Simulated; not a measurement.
# GaP: two normal modes frozen in

How does the energy of GaP (F-43m, No. 216; 2 atoms in the cell) change over two coordinates at once? A grid of runs gives the map.

Program: an electronic-structure code. Level of theory: DFT PBE, scalar-relativistic, plane waves, PAW. These are calculated values, not measurements.

2 further runs of the same task are left out: 2 set aside as unsound or not needed.

**Experimental background.**

“Selective Growth of GaP Crystals on CMOS-Compatible Si Nanotip Wafers by Gas Source Molecular Beam Epitaxy”, 2024, pmc:10995952 quotes, for a bulk crystal of GaP: lattice constant a 5.4505 Å.

The runs below are set against these values where they give the same quantity.

### 1 The structure to begin with

The structure is cubic, space group F-43m (No. 216). Conventional cell: a = 5.451 Å, b = 5.451 Å, c = 5.451 Å, α = 90.00°, β = 90.00°, γ = 90.00°. Ga (site symmetry -43m) has 4 P at 2.36 Å as nearest neighbours. Around P (site symmetry -43m) lie 4 Ga at 2.36 Å.

Structure file:

```cif
data_structure
_symmetry_space_group_name_H-M 'F-43m'
_symmetry_Int_Tables_number 216
_cell_length_a 5.4505
_cell_length_b 5.4505
_cell_length_c 5.4505
_cell_angle_alpha 90.000
_cell_angle_beta 90.000
_cell_angle_gamma 90.000
_cell_volume 161.92
loop_
_atom_site_label
_atom_site_type_symbol
_atom_site_symmetry_multiplicity
_atom_site_Wyckoff_symbol
_atom_site_fract_x
_atom_site_fract_y
_atom_site_fract_z
_atom_site_occupancy
Ga1 Ga 4 a 0.00000 0.00000 0.00000 1
P1 P 4 c 0.25000 0.25000 0.25000 1
```

The structure comes from the Crystallography Open Database.

### 2 Probe: one point at the start

Input file input.yaml:

```yaml
crystal:
  lattice:
    - [0.0, 2.72525, 2.72525]
    - [2.72525, 0.0, 2.72525]
    - [2.72525, 2.72525, 0.0]
  atoms:
    - { symbol: Ga, position: [0.0, 0.0, 0.0] }
    - { symbol: P, position: [0.75, 0.75, 0.75] }
basis:
  ecutwfc: 420
kpoints:
  mp_grid: { grid: [6, 6, 6] }
hamiltonian:
  xc: pbe
  pseudopotentials: { kind: paw, paw: { folder: soft_1 } }
scf:
  occupations: { method: gaussian, width: 0.1 }
output:
  forces: true
  stress: true
  eigenvalues: true
```

Command:

```console
$ dft run input.yaml --threads 1 --pin off --max-ram 2048MiB --backend cpu --events-out ev --progress --plain --runs-dir out
```

Output, shortened:

```text
[...]
SCF converged after 7 iterations
Free energy (F): -4539.539193 eV
[...]
E sigma→0 (E₀):  -4539.539193 eV
Fermi energy:    7.904013 eV
[...]
--- Forces (eV/Å), atoms counted from 1 ---
  atom   1  Ga     0.00000000    -0.00000000    -0.00000000
  atom   2  P      0.00000000    -0.00000000    -0.00000000
[...]
--- Stress (GPa, compression-positive) ---
        2.554169      -0.000000      -0.000000
        0.000000       2.554169       0.000000
       -0.000000       0.000000       2.554169
  P = ⅓ Tr σ = 2.5542 GPa (25.542 kbar)
--- Band table (eV; the first three rows and the last of 16) ---
  k-point 0: bands = ["-7.4586", "-7.4586", "-7.4586", "-7.3595", "-7.3595", "-5.4139", "7.0788", "7.0788", "7.0788", "8.9069", "10.9607", "10.9607", "10.9607"]
[...]
```

Run time: 1.3 s. Hardware: 1 thread of Intel Xeon Platinum 8259CL at 2.50GHz (Skylake/Cascade Lake), shared host; peak memory 0.34 GiB.

The probe gives pressure 2.6 GPa, largest force 0.00 eV/Å, gap on this mesh 1.65 eV. The gap decides the next run's mesh: 8×8×8 points and a smearing of 0.02 eV.

### 3 Full relaxation

Changes to input.yaml since step 2:

```diff
@@ -11,3 +11,3 @@
 kpoints:
-  mp_grid: { grid: [6, 6, 6] }
+  mp_grid: { grid: [8, 8, 8] }
 hamiltonian:
@@ -16,3 +16,3 @@
 scf:
-  occupations: { method: gaussian, width: 0.1 }
+  occupations: { method: gaussian, width: 0.02 }
 output:
@@ -21 +21,10 @@
   eigenvalues: true
+  write_density: true
+  write_potential: true
+  elf: true
+  volumetric_format: npy
+relax:
+  adjacent_minimum: "off"
+  f_tol: 0.005
+  max_steps: 80
+  cell: { stress_tol: 0.05 }
```

Command:

```console
$ dft run input.yaml --threads 1 --pin off --max-ram 2048MiB --backend cpu --events-out ev --progress --plain --runs-dir out
```

Output:

```text
Warning: RAYON_NUM_THREADS=1 ignored (pool sized by the plan → 1); use --threads N
Engine: dft, x86_64-unknown-linux-gnu
Pseudopotentials: kind: paw
Pseudopotential: Ga, paw, valence charge 13, recommended cutoff 420 eV (normal), <dir>
Pseudopotential: P, paw, valence charge 5, recommended cutoff 420 eV (normal), <dir>
Functional definition: PBE
  parameter kappa = 0.804
  parameter beta = 0.06672455060314922
  exchange = pbe_x(kappa = kappa, mu = beta*pi^2/3)
  correlation = pbe_c(beta = beta)
Crystal: 2 atoms, lattice volume = 40.481 Å³
Basis set: ecut = 420 eV, 749 PW (Γ), exchange–correlation on 54×54×54 points (8 copies of the dense FFT grid, shifted against one another)
Bands: 13, of which v1, the nominal top of the filled ones, is band 9 counted from 1 (8 counted from 0)
Symmetry: 24 space group operations
Space group: F-43m (ITA 216), of the structure as read, at distance tolerance 3.4e-5 Å
k-points: 29 of 512 (time reversal used)
Non-local potential: Ga, projectors of the file, l = 0: 2, l = 1: 2, l = 2: 3, l = 3: 1
Non-local potential: P, projectors of the file, l = 0: 2, l = 1: 2, l = 2: 1
PAW form: soft (Blöchl's): semilocal exchange-correlation on the pseudo side does not see the compensation charge
PAW one-centre angular grid: Ga, 590 points (default); XC on 64 Gauss nodes
PAW one-centre angular grid: P, 110 points (default); XC on 64 Gauss nodes
Initial density: superposition of atomic densities (chi_scale 0.1, normalization cell, long waves kept (reshape's long-wave potential 0.00 eV rms))
Initial wavefunctions: pseudopotential atomic-orbital guess
Functional: x = pbe(κ = 0.804, μ = 0.2195149727645171), c = pbe(β = 0.06672455060314922)
SCF iter   1: F=—  HF=-4539.700783 eV  |F-HF|=—  |Δ(HF+E_count)|=         —  Δρ=4.64e-2  dr2=7.02e-1  ethr=3.10e-3  ⟨swp⟩=6.4  Hψ=2612  notcnv=0
preconditioner: auto → none  [insulator: Δε(μ)=1.933 eV  Ē_g=15.339 eV  σ=0.020 eV  W_gap=1.00  n_scr=14 (ndim 8)  ℏωp=24.8 eV  f_vac=0.000  D(μ)=0.00/eV (n_scr^D=0)  ε∞_Penn≈3.6]
SCF iter   2: F=—  HF=-4539.559744 eV  |F-HF|=—  |Δ(HF+E_count)|=   1.41e-1  Δρ=2.17e-2  dr2=1.02e-1  ethr=3.10e-3  ⟨swp⟩=2.2  Hψ=763  notcnv=0
SCF iter   3: F=—  HF=-4539.556437 eV  |F-HF|=—  |Δ(HF+E_count)|=   3.31e-3  Δρ=5.66e-3  dr2=1.24e-2  ethr=5.69e-4  ⟨swp⟩=3.0  Hψ=755  notcnv=0
SCF iter   4: F=—  HF=-4539.553279 eV  |F-HF|=—  |Δ(HF+E_count)|=   3.16e-3  Δρ=2.21e-3  dr2=8.03e-4  ethr=6.87e-5  ⟨swp⟩=2.8  Hψ=784  notcnv=0
SCF iter   5: F=—  HF=-4539.552872 eV  |F-HF|=—  |Δ(HF+E_count)|=   4.07e-4  Δρ=4.58e-4  dr2=3.43e-5  ethr=4.46e-6  ⟨swp⟩=2.0  Hψ=748  notcnv=0
SCF iter   6: F=—  HF=-4539.552887 eV  |F-HF|=—  |Δ(HF+E_count)|=   1.53e-5  Δρ=4.05e-5  dr2=2.97e-7  ethr=1.91e-7  ⟨swp⟩=2.7  Hψ=604  notcnv=0
SCF iter   7: F=-4539.552887 eV  HF=-4539.552887 eV  |F-HF|=1.68e-8  |Δ(HF+E_count)|=   8.66e-8  Δρ=5.36e-6  dr2=8.93e-9  ethr=5.56e-10  ⟨swp⟩=11.0  Hψ=3006  notcnv=0
SCF 1 converged in 7 iterations: F = -4539.552887 eV  dr2 = 8.93e-9
relax step   1: F+E_penalty+E_count = -4539.55288699 eV  Δ(F+E_penalty+E_count) = +0.000e0 eV  max|allowed force component| = 1.388e-16 eV/Å  Δτ_max = 0.0000 Å  P = +2.528 GPa  Ω = 40.481 Å³  (7 SCF iters, dr2 threshold 1.00e-7 eV, accepted)
Crystal: 2 atoms, lattice volume = 41.340 Å³
Basis set: ecut = 420 eV, 869 PW (Γ), exchange–correlation on 54×54×54 points (8 copies of the dense FFT grid, shifted against one another)
Initial density: handed on by an earlier stage of this run
Initial wavefunctions: those handed on with the density
iter 1 solved again at ethr=3.11e-6 eV; its pass at ethr=3.10e-3 eV (dr2=5.59e-4 eV) is discarded
SCF iter   1: F=—  HF=-4539.561559 eV  |F-HF|=—  |Δ(HF+E_count)|=         —  Δρ=1.05e-3  dr2=6.25e-4  ethr=3.11e-6  ⟨swp⟩=2.0  Hψ=2832  notcnv=0
preconditioner: auto → none  [insulator: Δε(μ)=1.604 eV  Ē_g=15.413 eV  σ=0.020 eV  W_gap=1.00  n_scr=14 (ndim 8)  ℏωp=24.5 eV  f_vac=0.013  D(μ)=0.00/eV (n_scr^D=0)  ε∞_Penn≈3.5]
SCF iter   2: F=—  HF=-4539.561458 eV  |F-HF|=—  |Δ(HF+E_count)|=   1.00e-4  Δρ=4.11e-4  dr2=7.23e-5  ethr=3.11e-6  ⟨swp⟩=2.0  Hψ=476  notcnv=0
SCF iter   3: F=—  HF=-4539.561467 eV  |F-HF|=—  |Δ(HF+E_count)|=   8.65e-6  Δρ=1.28e-4  dr2=6.96e-6  ethr=4.02e-7  ⟨swp⟩=2.6  Hψ=568  notcnv=0
SCF iter   4: F=—  HF=-4539.561469 eV  |F-HF|=—  |Δ(HF+E_count)|=   2.41e-6  Δρ=4.34e-5  dr2=5.23e-7  ethr=3.87e-8  ⟨swp⟩=2.0  Hψ=638  notcnv=0
SCF iter   5: F=-4539.561469 eV  HF=-4539.561469 eV  |F-HF|=8.35e-8  |Δ(HF+E_count)|=   6.77e-8  Δρ=1.50e-5  dr2=6.29e-8  ethr=1.11e-9  ⟨swp⟩=11.5  Hψ=3248  notcnv=0
SCF 2 converged in 5 iterations: F = -4539.561469 eV  dr2 = 6.29e-8
  Residual-converged pass: ⟨swp⟩=1.0  Hψ=494  notcnv=0  max |occ|·‖R‖ = 6.9e-9 eV (tolerance 1.0e-8 eV)  dr2=6.29e-8  dr2_onsite=8.07e-9  max |Δocc| = 0.0e0
relax step   2: F+E_penalty+E_count = -4539.56146938 eV  Δ(F+E_penalty+E_count) = -8.582e-3 eV  max|allowed force component| = 4.452e-17 eV/Å  Δτ_max = 0.0000 Å  P = +0.760 GPa  Ω = 41.340 Å³  energy of the carried Pulay correction = -1.458e-4 eV  (5 SCF iters, dr2 threshold 2.00e-7 eV, accepted)
Crystal: 2 atoms, lattice volume = 41.721 Å³
iter 1 solved again at ethr=5.87e-7 eV; its pass at ethr=3.10e-3 eV (dr2=1.06e-4 eV) is discarded
SCF iter   1: F=—  HF=-4539.562367 eV  |F-HF|=—  |Δ(HF+E_count)|=         —  Δρ=4.53e-4  dr2=1.17e-4  ethr=5.87e-7  ⟨swp⟩=2.7  Hψ=2758  notcnv=0
preconditioner: auto → none  [insulator: Δε(μ)=1.581 eV  Ē_g=15.376 eV  σ=0.020 eV  W_gap=1.00  n_scr=14 (ndim 8)  ℏωp=24.4 eV  f_vac=0.011  D(μ)=0.00/eV (n_scr^D=0)  ε∞_Penn≈3.5]
SCF iter   2: F=—  HF=-4539.562345 eV  |F-HF|=—  |Δ(HF+E_count)|=   2.20e-5  Δρ=1.80e-4  dr2=1.39e-5  ethr=5.87e-7  ⟨swp⟩=2.0  Hψ=476  notcnv=0
SCF iter   3: F=—  HF=-4539.562348 eV  |F-HF|=—  |Δ(HF+E_count)|=   3.20e-6  Δρ=5.51e-5  dr2=1.33e-6  ethr=7.73e-8  ⟨swp⟩=2.4  Hψ=533  notcnv=0
SCF iter   4: F=-4539.562348 eV  HF=-4539.562349 eV  |F-HF|=9.69e-8  |Δ(HF+E_count)|=   6.20e-7  Δρ=1.75e-5  dr2=8.69e-8  ethr=1.11e-9  ⟨swp⟩=12.1  Hψ=3334  notcnv=0
SCF 3 converged in 4 iterations: F = -4539.562348 eV  dr2 = 8.69e-8
  Residual-converged pass: ⟨swp⟩=1.0  Hψ=494  notcnv=0  max |occ|·‖R‖ = 7.0e-9 eV (tolerance 1.0e-8 eV)  dr2=8.69e-8  dr2_onsite=1.38e-7  max |Δocc| = 0.0e0
relax step   3: F+E_penalty+E_count = -4539.56234841 eV  Δ(F+E_penalty+E_count) = -8.790e-4 eV  max|allowed force component| = 7.055e-17 eV/Å  Δτ_max = 0.0000 Å  P = +0.039 GPa  Ω = 41.721 Å³  energy of the carried Pulay correction = -2.094e-4 eV  (4 SCF iters, dr2 threshold 2.00e-7 eV, accepted)
Initial wavefunctions: pseudopotential atomic-orbital guess (no wavefunctions were taken with the density)
iter 1 solved again at ethr=1.19e-6 eV; its pass at ethr=3.10e-3 eV (dr2=2.15e-4 eV) is discarded
SCF iter   1: F=—  HF=-4539.561804 eV  |F-HF|=—  |Δ(HF+E_count)|=         —  Δρ=2.83e-4  dr2=8.00e-7  ethr=1.19e-6  ⟨swp⟩=2.9  Hψ=3594  notcnv=0
eigensolver tolerance schedule: the retry pair's looser diagonalisation over-reported the residual by 267.44 of it (diagonalisation noise at 0.11 of the residual, at the tolerance the schedule requests for it); recorded, not acted on — ethr = c·dr2/N_el stays at c = 1.0e-1
preconditioner: auto → none  [insulator: Δε(μ)=1.582 eV  Ē_g=15.378 eV  σ=0.020 eV  W_gap=1.00  n_scr=14 (ndim 8)  ℏωp=24.4 eV  f_vac=0.011  D(μ)=0.00/eV (n_scr^D=0)  ε∞_Penn≈3.5]
SCF iter   2: F=—  HF=-4539.562372 eV  |F-HF|=—  |Δ(HF+E_count)|=   5.68e-4  Δρ=1.46e-4  dr2=4.57e-7  ethr=4.44e-9  ⟨swp⟩=2.4  Hψ=656  notcnv=0
SCF iter   3: F=—  HF=-4539.562530 eV  |F-HF|=—  |Δ(HF+E_count)|=   1.58e-4  Δρ=5.30e-5  dr2=5.48e-8  ethr=2.54e-9  ⟨swp⟩=2.0  Hψ=617  notcnv=0
SCF iter   4: F=—  HF=-4539.562554 eV  |F-HF|=—  |Δ(HF+E_count)|=   2.46e-5  Δρ=3.34e-6  dr2=1.18e-9  ethr=3.05e-10  ⟨swp⟩=2.0  Hψ=638  notcnv=0
SCF iter   5: F=—  HF=-4539.562554 eV  |F-HF|=—  |Δ(HF+E_count)|=   7.29e-8  Δρ=4.33e-7  dr2=6.17e-11  ethr=6.55e-12  ⟨swp⟩=2.0  Hψ=630  notcnv=0
SCF iter   6: F=-4539.562554 eV  HF=-4539.562554 eV  |F-HF|=1.02e-10  |Δ(HF+E_count)|=  1.57e-10  Δρ=1.62e-7  dr2=8.33e-12  ethr=1.00e-12  ⟨swp⟩=7.2  Hψ=1858  notcnv=0
SCF 4 converged in 6 iterations: F = -4539.562554 eV  dr2 = 8.33e-12
relax step   4: F+E_penalty+E_count = -4539.56255431 eV  Δ(F+E_penalty+E_count) = -2.059e-4 eV  max|allowed force component| = 4.568e-17 eV/Å  Δτ_max = 0.0000 Å  P = +0.039 GPa  Ω = 41.721 Å³  stress off target by 3.93e-2 GPa  SCF on the basis re-selected at this cell (its energy is not comparable with the rows above)  (6 SCF iters)
basis re-selected at this cell: Δ(F+E_penalty+E_count) = -2.059e-4 eV, ΔP = +0.000 GPa vs the last step (what re-selecting the basis moved, of the pressure what is left beyond the Pulay correction that the steps carried, after the strain that the cell walked since its last selection, with what the two solves' SCF thresholds leave and, on support functions, any second-order correction that the steps lacked; it is no measure of the basis error at this ecutwfc). This SCF's stress stands 3.93e-2 GPa from its target on what of the cell is left free (relax.cell.stress_tol is 5.00e-2 GPa) and its largest allowed force component is 4.57e-17 eV/Å (relax.f_tol is 5.00e-3 eV/Å): within both
SCF converged after 6 iterations
Free energy (F): -4539.562554 eV
Harris-Foulkes:  -4539.562554 eV  (|F-HF|=1.02e-10)
Internal energy: -4539.562554 eV  (E = F + TS)
E sigma→0 (E₀):  -4539.562554 eV
Fermi energy:    7.489109 eV
--- Per-component energies (eV) ---
  E_band       = -63.934521
  E_kinetic    = 179.906203
  E_local      = -1695.860171  (includes V_loc(G=0)·N_el)
  E_nonlocal   = -60.228230
  E_hartree    = 1022.272567
  E_xc         = -135.916168
  E_vxc        = -116.597840  (∫ρ·V_xc dr)
  E_paw        = -2550.224698  (= ΣΔE_a)
  E_vpaw       = -415.699399  (= ΣTr[D̂ρ^β])
  E_aug_tail   = -0.000248  (compensation charges beyond the density's cutoff)
  E_ewald      = -1299.511810
  E_smearing   = -0.000000  (= −TS)
  E_closure    = 0.000000  (closes the sum)
  Σ components = -4539.562554   (vs F -4539.562554, Δ=0.00e0)
--- Forces (eV/Å), atoms counted from 1 ---
  atom   1  Ga    -0.00000000    -0.00000000    -0.00000000
  atom   2  P      0.00000000    -0.00000000    -0.00000000
  max |Σ_I F_I| component: 1.40e-16 eV/Å
--- Stress (GPa, compression-positive) ---
        0.039302       0.000000       0.000000
        0.000000       0.039302       0.000000
        0.000000       0.000000       0.039302
  P = ⅓ Tr σ = 0.0393 GPa (0.393 kbar)
--- Band table (eV; the first three rows and the last of 29) ---
  k-point 0: bands = ["-7.7854", "-7.7854", "-7.7854", "-7.6950", "-7.6950", "-5.5706", "6.6981", "6.6981", "6.6981", "8.2799", "10.5906", "10.5906", "10.5906"]
  k-point 1: bands = ["-7.7973", "-7.7811", "-7.7811", "-7.6950", "-7.6950", "-5.3760", "5.0737", "6.4793", "6.4793", "8.9831", "10.9267", "10.9267", "11.1017"]
  k-point 2: bands = ["-7.8241", "-7.7719", "-7.7719", "-7.6938", "-7.6938", "-4.8252", "2.8889", "6.0637", "6.0637", "8.7509", "11.4228", "11.4228", "12.8929"]
  k-point 28: bands = ["-7.8746", "-7.7503", "-7.7309", "-7.7084", "-7.6870", "-2.6606", "0.2806", "3.2642", "3.4218", "11.3924", "11.4301", "12.7121", "12.8497"]
--- Relaxed structure (3 steps of the walk, 3 accepted, 1 SCFs on fresh bases) ---
  F+E_penalty+E_count = -4539.56255431 eV   max|allowed force component| = 4.568e-17 eV/Å   (the final SCF, on the basis selected at the relaxed cell)
  cell:  # Å, volume = 41.7206 Å³
    - [7.388289447698606e-34, 2.752791938003056, 2.752791938003056]
    - [2.752791938003056, 2.5731628766122726e-33, 2.752791938003056]
    - [2.752791938003056, 2.752791938003056, 4.7386959905928984e-33]
  atoms:
    - { symbol: Ga, position: [6.595852177823759e-34, -9.422645968319654e-34, -7.302550625447732e-34] }
    - { symbol: P, position: [0.75, 0.75, 0.75] }
```

It took 13 s on 1 thread of Intel Xeon Platinum 8259CL at 2.50GHz (Skylake/Cascade Lake), shared host; peak memory 0.35 GiB.

Relaxation path:

| step | energy from step 1 (eV/cell) | largest force component (eV/Å) | pressure (GPa) | volume (Å³) |
| --- | --- | --- | --- | --- |
| 1 | 0.0000 | 0.0000 | 2.53 | 40.48 |
| 2 | -0.0086 | 0.0000 | 0.76 | 41.34 |
| 3 | -0.0095 | 0.0000 | 0.04 | 41.72 |
| 4 | -0.0097 | 0.0000 | 0.04 | 41.72 |

Step 1 is the start. Step 4 repeats the geometry before it on a plane-wave basis chosen anew for that cell, so its energy need not be comparable with the rows above.

Lengths and angles in the start's conventional setting:

|  | before | after | change |
| --- | --- | --- | --- |
| a (Å) | 5.450 | 5.506 | +1.0 % |
| b (Å) | 5.450 | 5.506 | +1.0 % |
| c (Å) | 5.450 | 5.506 | +1.0 % |
| volume (Å³/atom) | 20.24 | 20.86 | +3.1 % |
| shortest distance (Å) | 2.360 | 2.384 | +1.0 % |
| space group (0.01 Å) | F-43m | F-43m | same |

Forces and stress were held to the start's 24 operations: a distortion of lower symmetry was not tested.

The maps below are laid out on this run's own conventional cell (a, b, c = 5.506, 5.506, 5.506 Å).

Density in a lattice plane of the grid's cell (edges 5.51 and 5.51 Å, at 0.000 of the third edge), which holds Ga.

Ten even steps from ' ' (0.02 e/Å³) to '@' (50.97 e/Å³):
```
==::                                          ::
                                                
                                                
                                                
                                                
                                                
                                                
                                                
                      ::==::                    
                    ..++@@++..                  
                      ::==::                    
                                                
                                                
                                                
                                                
                                                
                                                
                                                
==::                                          ::
@@++..                                      ..++
```
Columns run along the first of these edges and rows up along the second, over one cell in 24 and 20 even steps from the bottom left corner. Atoms in the plane (fractional): Ga at (0.00, 0.00), Ga at (0.50, 0.50).

ELF in the same plane.

Values, 12 rows by 12 columns:
```
0.06 0.17 0.29 0.34 0.15 0.05 0.02 0.05 0.15 0.34 0.29 0.17
0.24 0.29 0.48 0.50 0.33 0.15 0.08 0.15 0.33 0.50 0.48 0.29
0.24 0.34 0.50 0.55 0.50 0.34 0.24 0.34 0.50 0.55 0.50 0.34
0.08 0.15 0.33 0.50 0.48 0.29 0.24 0.29 0.48 0.50 0.33 0.15
0.02 0.05 0.15 0.34 0.29 0.17 0.06 0.17 0.29 0.34 0.15 0.05
0.01 0.02 0.08 0.24 0.24 0.06 0.43 0.06 0.24 0.24 0.08 0.02
0.02 0.05 0.15 0.34 0.29 0.17 0.06 0.17 0.29 0.34 0.15 0.05
0.08 0.15 0.33 0.50 0.48 0.29 0.24 0.29 0.48 0.50 0.33 0.15
0.24 0.34 0.50 0.55 0.50 0.34 0.24 0.34 0.50 0.55 0.50 0.34
0.24 0.29 0.48 0.50 0.33 0.15 0.08 0.15 0.33 0.50 0.48 0.29
0.06 0.17 0.29 0.34 0.15 0.05 0.02 0.05 0.15 0.34 0.29 0.17
0.43 0.06 0.24 0.24 0.08 0.02 0.01 0.02 0.08 0.24 0.24 0.06
```
Columns run along the first of these edges and rows up along the second, over one cell in 12 and 12 even steps from the bottom left corner. Atoms in the plane (fractional): Ga at (0.00, 0.00), Ga at (0.50, 0.50).

Both are smooth fields of the valence electrons: close to the nuclei they are not physical.

Maxima of ELF outside the ion cores: 0.91 on the P–Ga line, 0.9 Å from P.

(Continued in part 2 of 3.)
